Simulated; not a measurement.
# CsAuBr3 (Pm-3m): convergence test of the plane-wave cutoff

How high a cutoff does CsAuBr3 (Pm-3m) need? Wanted for CsAuBr3 (Pm-3m): a convergence test of the plane-wave cutoff.

All numbers are computed with an electronic-structure code, driven from Python. Level of theory: DFT r2SCAN+D4, plane waves, PAW.

**1. The structure**

It takes space group Pm-3m (No. 221, cubic). Conventional cell: a = 5.473 Å, b = 5.473 Å, c = 5.473 Å, α = 90.00°, β = 90.00°, γ = 90.00°. Cs (site symmetry m-3m) has 12 Br at 3.87 Å as nearest neighbours. Au (site symmetry m-3m) has 6 Br at 2.74 Å as nearest neighbours. Br (site symmetry 4/mmm) is surrounded by 2 Au at 2.74 Å and 4 Cs at 3.87 Å.

The script holds or builds the structure itself.

**2. The script**

Input file csaubr3.py:

```python
'''Convergence of CsAuBr3 with the plane-wave cutoff.'''

import warnings

import dft as az
import matplotlib.pyplot as plt


def main() -> None:
    warnings.simplefilter('ignore', az.DeckWarning)

    xtal = (
        az.Lattice.of((5.47254, 0.0, 0.0), (0.0, 5.47254, 0.0), (0.0, 0.0, 5.47254))
        .atom('Cs', (0.5, 0.5, 0.5))
        .atom('Au', (0.0, 0.0, 0.0))
        .atom('Br', (0.0, 0.0, 0.5))
        .atom('Br', (0.5, 0.0, 0.0))
        .atom('Br', (0.0, 0.5, 0.0))
    )

    calc = (
        xtal.calculation()
        .occupations('fermi_dirac', width=0.05)
        .functional('r2scan', dispersion='d4')
        .kpoints(4)
        .mixing('msr1', ndim=12, beta=0.2)
    )

    rows = []
    for value in [250, 325, 400, 475]:
        summary = calc.basis(value).run(threads=1, backend='cpu').report
        rows.append((value, summary['free_energy_ev'] / len(summary['lattice']['sites']), summary['n_iterations'], summary['n_pw']))

    print(' cutoff (eV)   F/atom (eV)    iterations   plane waves')
    for row in rows:
        print(f'{str(row[0]):>12s}  {row[1]:12.5f}  {row[2]:12d}  {row[3]:12d}')

    # differences from the last row
    for row in rows[:-1]:
        shift = 1000 * (row[1] - rows[-1][1])
        print(f'{row[0]}: {shift:+.2f} meV/atom' + ('  (within 2 meV)' if abs(shift) < 2 else ''))
    plt.figure(figsize=(4.5, 3))
    plt.plot([str(row[0]) for row in rows], [1000 * (row[1] - rows[-1][1]) for row in rows], 'o-')
    plt.xlabel('cutoff (eV)')
    plt.ylabel('F - F(last) (meV/atom)')
    plt.tight_layout()
    plt.savefig('ecut.png', dpi=100)


if __name__ == '__main__':
    main()
```

**3. The calls as engine input**

The package turns the script's settings into the engine's input (first run):

```yaml
crystal:
  lattice:
    - [5.47254, 0.0, 0.0]
    - [0.0, 5.47254, 0.0]
    - [0.0, 0.0, 5.47254]
  atoms:
    - { symbol: Cs, position: [0.5, 0.5, 0.5] }
    - { symbol: Au, position: [0.0, 0.0, 0.0] }
    - { symbol: Br, position: [0.0, 0.0, 0.5] }
    - { symbol: Br, position: [0.5, 0.0, 0.0] }
    - { symbol: Br, position: [0.0, 0.5, 0.0] }
basis:
  ecutwfc: 250.0
kpoints:
  mp_grid:
    grid: [4, 4, 4]
hamiltonian:
  xc: r2scan
  dispersion: d4
scf:
  mixing:
    algorithm: msr1
    beta: 0.2
    ndim: 12
  occupations:
    method: fermi_dirac
    width: 0.05
```

**4. Launch**

On the command line:

```
python csaubr3.py
```

Output:

```text
 cutoff (eV)   F/atom (eV)    iterations   plane waves
         250   -5446.25573             8          1419
         325   -5446.64183             7          2109
         400   -5446.65065             6          2945
         475   -5446.65207             7          3887
250: +396.34 meV/atom
325: +10.24 meV/atom
400: +1.42 meV/atom  (within 2 meV)
```

It took 32 s on 1 thread of Arm Neoverse N1, shared host; peak memory 0.72 GiB.

**5. What changed from run to run**

The engine's inputs for the other runs:

Run 2, against run 1:

```diff
@@ -13 +13 @@
-  ecutwfc: 250.0
+  ecutwfc: 325.0
```

Run 3, against run 1:

```diff
@@ -13 +13 @@
-  ecutwfc: 250.0
+  ecutwfc: 400.0
```

Run 4, against run 1:

```diff
@@ -13 +13 @@
-  ecutwfc: 250.0
+  ecutwfc: 475.0
```

**6. The engine's runs**

The 4 runs, in the order started:

```tsv
run	cutoff (eV)	energy from run 4 (meV/atom)	SCF cycles	CPU time (s)
1	250	396.34	8	5
2	325	10.24	7	6.9
3	400	1.42	6	7.1
4	475	0.00	7	10
```

Energies are free energies F = E - TS of the smeared occupations. 

**7. What came out**

| quantity | value |
| --- | --- |
| runs compared | 4 |
| last run but one, from the last | +1.42 meV/atom |
| within 5 meV/atom of the last run from | 400 |

What this shows: Runs 1, 2, 3, 4: each has a cutoff under the recommended one, so what rests on them isn't a property of the system. From cutoff 400 eV on it stays within 5 meV/atom of the last run, but not within 1. The energy falls with every larger basis, as the variational principle has it. What to keep in mind:
- The cell holds an odd number of electrons and is run without spin, so a magnetic state may lie lower.
- For a metal this k-point mesh is coarse: on a finer one energies can move by several to tens of meV an atom and pressures by half a GPa or more, differences at one mesh by less.
- Spin-orbit coupling, which matters for elements this heavy, is left out.
- This cell is a computed structure, which may not be the phase found in nature.
- Shifts are counted from the last row, which is itself no proven limit.
